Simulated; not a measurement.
Crystal: CaSb2.

```
CELL_PARAMETERS angstrom
4.69673 0.00000 0.00000
0.00000 4.27080 0.00000
-2.02930 0.00000 8.76930
ATOMIC_POSITIONS crystal
Sb 0.95001 0.75000 0.38303
Sb 0.04999 0.25000 0.61697
Sb 0.19961 0.75000 0.98053
Sb 0.80039 0.25000 0.01947
Ca 0.59071 0.75000 0.71222
Ca 0.40929 0.25000 0.28778
```

The cell is a database's computed one.

| Quantity | Value |
| --- | --- |
| Program | unnamed code |
| Task | relaxation of cell and atoms |
| Functional | PBE |
| Potentials or basis | built-in PAW |
| Cutoff | 420 eV (not typed: the program's choice for these potentials) |
| k mesh | 6 × 6 × 3 |
| Occupations | fermi-dirac, width 0.05 eV |
| Spin | no spin polarisation |

At the start: volume 29.32 Å³/atom.

**Question.** How do energy, volume and symmetry change on relaxing?

**Answer.** It ends after 7 steps and the volume is 28.76 Å³/atom (-1.9 %); space group P2_1/m (No. 11, to 0.05 Å).

Step by step:
```csv
step,energy change (eV),largest force (eV/Å),volume (Å³)
1,0.0000,0.3353,175.90
2,-0.0260,0.0863,175.27
3,-0.0321,0.0258,173.98
4,-0.0348,0.0434,173.03
5,-0.0359,0.0276,172.84
6,-0.0367,0.0076,172.57
7,-0.0362,0.0077,172.57
```

Final structure:
```xyz
6
Lattice="4.6395 0.0000 -0.0616 0.0000 4.3148 0.0000 -2.1196 0.0000 8.6488" Properties=species:S:1:pos:R:3 pbc="T T T"
Sb    3.5729    3.2361    3.2265
Sb   -1.0530    1.0787    5.3608
Sb   -1.0337    3.2361    8.5106
Sb    3.5537    1.0787    0.0767
Ca    1.2731    3.2361    6.0874
Ca    1.2468    1.0787    2.4999
```

Caveat: the plane-wave basis is chosen anew once the cell has moved, so the energies of steps on either side of that aren't comparable.

Timing: the PBE cell relaxation behind this (6 atoms in its input) took 1.8 min (wall time) on 2 threads of Arm Neoverse V1, with a peak memory of 0.59 GiB. Command: `dft run input.yaml --threads 2 --pin off --max-ram 5632MiB --backend cpu --events-out ev --progress --plain --runs-dir out`. The host was shared with other jobs. The program was a development build.
